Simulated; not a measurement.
Molecular dynamics of LuP5

input.yaml

```yaml
accuracy: low
crystal:
  lattice:
    - [5.064142, 0.0, 0.0]
    - [0.0, 9.578735, 0.0]
    - [-1.181, 0.0, 5.327798]
  atoms:
    - { symbol: Lu, position: [0.9999453, 0.75, 0.3472106] }
    - { symbol: Lu, position: [5.47e-05, 0.25, 0.6527894] }
    - { symbol: P, position: [0.2736385, 0.75, 0.8897585] }
    - { symbol: P, position: [0.7263615, 0.25, 0.1102415] }
    - { symbol: P, position: [0.6156304, 0.5933205, 0.9564737] }
    - { symbol: P, position: [0.3843696, 0.0933205, 0.0435263] }
    - { symbol: P, position: [0.3843696, 0.4066795, 0.0435263] }
    - { symbol: P, position: [0.6156304, 0.9066795, 0.9564737] }
    - { symbol: P, position: [0.715743, 0.5281476, 0.5960194] }
    - { symbol: P, position: [0.284257, 0.0281476, 0.4039806] }
    - { symbol: P, position: [0.284257, 0.4718524, 0.4039806] }
    - { symbol: P, position: [0.715743, 0.9718524, 0.5960194] }
basis:
  ecutwfc: 420.0
kpoints:
  mp_grid: { grid: [2, 1, 2] }
hamiltonian:
  xc: pbe
scf:
  occupations: { method: fermi_dirac, width: 0.3 }
  lower_state_search: "off"
md:
  timestep: 1.5
  n_steps: 160
  ensemble: nvt_langevin
  temperature: 3500.0
  initial_velocities: maxwell_boltzmann
  seed: 806539
  friction: 0.02
```

Command:

```bash
$ dft run input.yaml --threads 1 --pin off --max-ram 3072MiB --backend cpu --events-out ev --progress --plain --runs-dir out
```

It starts from an unrelaxed structure (largest force component 0.65 eV/Å).

Output, in part (step lines):

```
md step     0: t =     0.00 fs  T =  3208.3 K  F+E_penalty+E_count = -37027.16492462 eV  E_kin = 4.976510 eV  (11 SCF iters)
md step     1: t =     1.50 fs  T =  3712.7 K  F+E_penalty+E_count = -37027.12566600 eV  E_kin = 5.758814 eV  (11 SCF iters)
md step     2: t =     3.00 fs  T =  3746.0 K  F+E_penalty+E_count = -37027.02033134 eV  E_kin = 5.810508 eV  (10 SCF iters)
md step     3: t =     4.50 fs  T =  3513.6 K  F+E_penalty+E_count = -37026.86314820 eV  E_kin = 5.450071 eV  (10 SCF iters)
md step     4: t =     6.00 fs  T =  3202.2 K  F+E_penalty+E_count = -37026.66290259 eV  E_kin = 4.967044 eV  (10 SCF iters)
md step     5: t =     7.50 fs  T =  2638.0 K  F+E_penalty+E_count = -37026.43581102 eV  E_kin = 4.091791 eV  (8 SCF iters)
md step     6: t =     9.00 fs  T =  2692.8 K  F+E_penalty+E_count = -37026.19857858 eV  E_kin = 4.176861 eV  (8 SCF iters)
md step     7: t =    10.50 fs  T =  2438.1 K  F+E_penalty+E_count = -37025.95739078 eV  E_kin = 3.781812 eV  (8 SCF iters)
[... lines left out ...]
md step   159: t =   238.50 fs  T =  3506.2 K  F+E_penalty+E_count = -37020.89985209 eV  E_kin = 5.438592 eV  (8 SCF iters)
md step   160: t =   240.00 fs  T =  3654.1 K  F+E_penalty+E_count = -37020.88065416 eV  E_kin = 5.667926 eV  (11 SCF iters)
```

The steps, from the saved trajectory:

```json
{"time (fs)": "0.0", "T (K)": "3208", "potential energy less start (eV)": "0.000"}
{"time (fs)": "7.5", "T (K)": "2638", "potential energy less start (eV)": "0.729"}
{"time (fs)": "15.0", "T (K)": "2082", "potential energy less start (eV)": "1.800"}
{"time (fs)": "22.5", "T (K)": "2318", "potential energy less start (eV)": "2.434"}
{"time (fs)": "30.0", "T (K)": "2316", "potential energy less start (eV)": "2.729"}
{"time (fs)": "37.5", "T (K)": "2390", "potential energy less start (eV)": "2.660"}
{"time (fs)": "45.0", "T (K)": "2709", "potential energy less start (eV)": "2.507"}
{"time (fs)": "52.5", "T (K)": "2478", "potential energy less start (eV)": "2.593"}
{"time (fs)": "60.0", "T (K)": "2011", "potential energy less start (eV)": "2.700"}
{"time (fs)": "67.5", "T (K)": "2576", "potential energy less start (eV)": "3.057"}
{"time (fs)": "75.0", "T (K)": "2249", "potential energy less start (eV)": "3.550"}
{"time (fs)": "82.5", "T (K)": "2852", "potential energy less start (eV)": "3.492"}
{"time (fs)": "90.0", "T (K)": "4435", "potential energy less start (eV)": "3.733"}
{"time (fs)": "97.5", "T (K)": "4218", "potential energy less start (eV)": "4.704"}
{"time (fs)": "105.0", "T (K)": "3552", "potential energy less start (eV)": "5.568"}
{"time (fs)": "112.5", "T (K)": "3048", "potential energy less start (eV)": "6.243"}
{"time (fs)": "120.0", "T (K)": "2529", "potential energy less start (eV)": "5.377"}
{"time (fs)": "127.5", "T (K)": "3687", "potential energy less start (eV)": "4.617"}
{"time (fs)": "135.0", "T (K)": "3336", "potential energy less start (eV)": "4.677"}
{"time (fs)": "142.5", "T (K)": "2502", "potential energy less start (eV)": "5.473"}
{"time (fs)": "150.0", "T (K)": "3246", "potential energy less start (eV)": "4.830"}
{"time (fs)": "157.5", "T (K)": "3081", "potential energy less start (eV)": "4.859"}
{"time (fs)": "165.0", "T (K)": "3221", "potential energy less start (eV)": "5.110"}
{"time (fs)": "172.5", "T (K)": "3390", "potential energy less start (eV)": "4.809"}
{"time (fs)": "180.0", "T (K)": "3966", "potential energy less start (eV)": "4.145"}
{"time (fs)": "187.5", "T (K)": "4182", "potential energy less start (eV)": "3.864"}
{"time (fs)": "195.0", "T (K)": "4030", "potential energy less start (eV)": "4.376"}
{"time (fs)": "202.5", "T (K)": "3841", "potential energy less start (eV)": "5.604"}
{"time (fs)": "210.0", "T (K)": "2992", "potential energy less start (eV)": "6.001"}
{"time (fs)": "217.5", "T (K)": "3021", "potential energy less start (eV)": "5.721"}
{"time (fs)": "225.0", "T (K)": "3232", "potential energy less start (eV)": "5.601"}
{"time (fs)": "232.5", "T (K)": "2865", "potential energy less start (eV)": "6.011"}
{"time (fs)": "240.0", "T (K)": "3654", "potential energy less start (eV)": "6.284"}
```

The run went to its last step. A run of 0.24 ps of so small a system gives no equilibrium averages. Limits of this set-up: coarse k mesh, low accuracy level.

Mean squared displacements from the first frame to the last, about the centre of mass: Lu 0.14 Å², P 1.01 Å².

Last frame:

```xyz
12
Lattice="5.0641 0.0000 0.0000 0.0000 9.5787 0.0000 -1.1810 0.0000 5.3278" Properties=species:S:1:pos:R:3
Lu 4.287 7.192 1.862
Lu -1.455 2.363 4.104
P -0.671 7.166 4.840
P 2.608 2.598 0.997
P 2.522 4.965 5.250
P 0.856 1.506 1.137
P 1.119 4.391 0.963
P 0.654 8.396 5.833
P 2.800 4.669 2.947
P -0.127 0.117 2.898
P 1.364 6.289 2.650
P 1.794 9.879 4.085
```

Run time: 12 min on 1 thread of Arm Neoverse V1, on a shared host, peak memory 0.54 GiB.
